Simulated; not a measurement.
# TaN: the cost of one run

Program: an electronic-structure code. Level of theory: DFT PBE, scalar-relativistic, plane waves, PAW. These are calculated values, not measurements.

4 further runs of the same task are left out: 4 set aside as unsound or not needed.

## Step 1: The structure to begin with

It takes space group P6_3mc (No. 186, hexagonal). Conventional cell: a = 3.154 Å, b = 3.154 Å, c = 6.100 Å, α = 90.00°, β = 90.00°, γ = 120.00°. Ta (site symmetry 3m) is surrounded by 4 N at 1.98 to 2.11 Å. N (site symmetry 3m) is surrounded by 4 Ta at 1.98 to 2.11 Å.

As a file:

```xyz
4
Lattice="3.1542 0.0000 0.0000 -1.5771 2.7316 0.0000 0.0000 0.0000 6.0997" Properties=species:S:1:pos:R:3 pbc="T T T"
Ta    0.0000    1.8211    0.1836
Ta    1.5771    0.9105    3.2335
N     0.0000    1.8211    2.1647
N     1.5771    0.9105    5.2146
```

This cell was relaxed beforehand with the same method: volume 13.14 Å³/atom, gap on the mesh none (metal).

## Step 2: Optical spectrum

File input.yaml:

```yaml
crystal:
  lattice:
    - [3.1541941887, 0.0, 0.0]
    - [-1.5770970944, 2.7316122959, 0.0]
    - [0.0, 0.0, 6.099703965]
  atoms:
    - { symbol: Ta, position: [0.3333333333, 0.6666666667, 0.0301068634] }
    - { symbol: Ta, position: [0.6666666667, 0.3333333333, 0.5301068634] }
    - { symbol: "N", position: [0.3333333333, 0.6666666667, 0.3548931366] }
    - { symbol: "N", position: [0.6666666667, 0.3333333333, 0.8548931366] }
basis:
  ecutwfc: 420
kpoints:
  mp_grid: { grid: [18, 18, 8] }
hamiltonian:
  xc: pbe
scf:
  occupations: { method: fermi_dirac, width: 0.15 }
  n_extra_bands: 16
output:
  eigenvalues: true
  optics: { e_range: [0, 14], sigma: 0.1, nscf_kmesh: { grid: [24, 24, 12] } }
checkpoint:
  read: start.run
  write: ck
  compress: false
  write_wavefunctions: false
  write_every: 100000
```

The run is started by

```sh
dft run input.yaml --threads 1 --pin off --max-ram 3072MiB --backend cpu --events-out ev --progress --plain --runs-dir out
```

**Question.** How long does this run take on 1 thread of Intel Xeon Platinum 8259CL at 2.50GHz (Skylake/Cascade Lake), shared host, and how much memory does it need?

About 12 min, with a peak of 2.1 GiB.
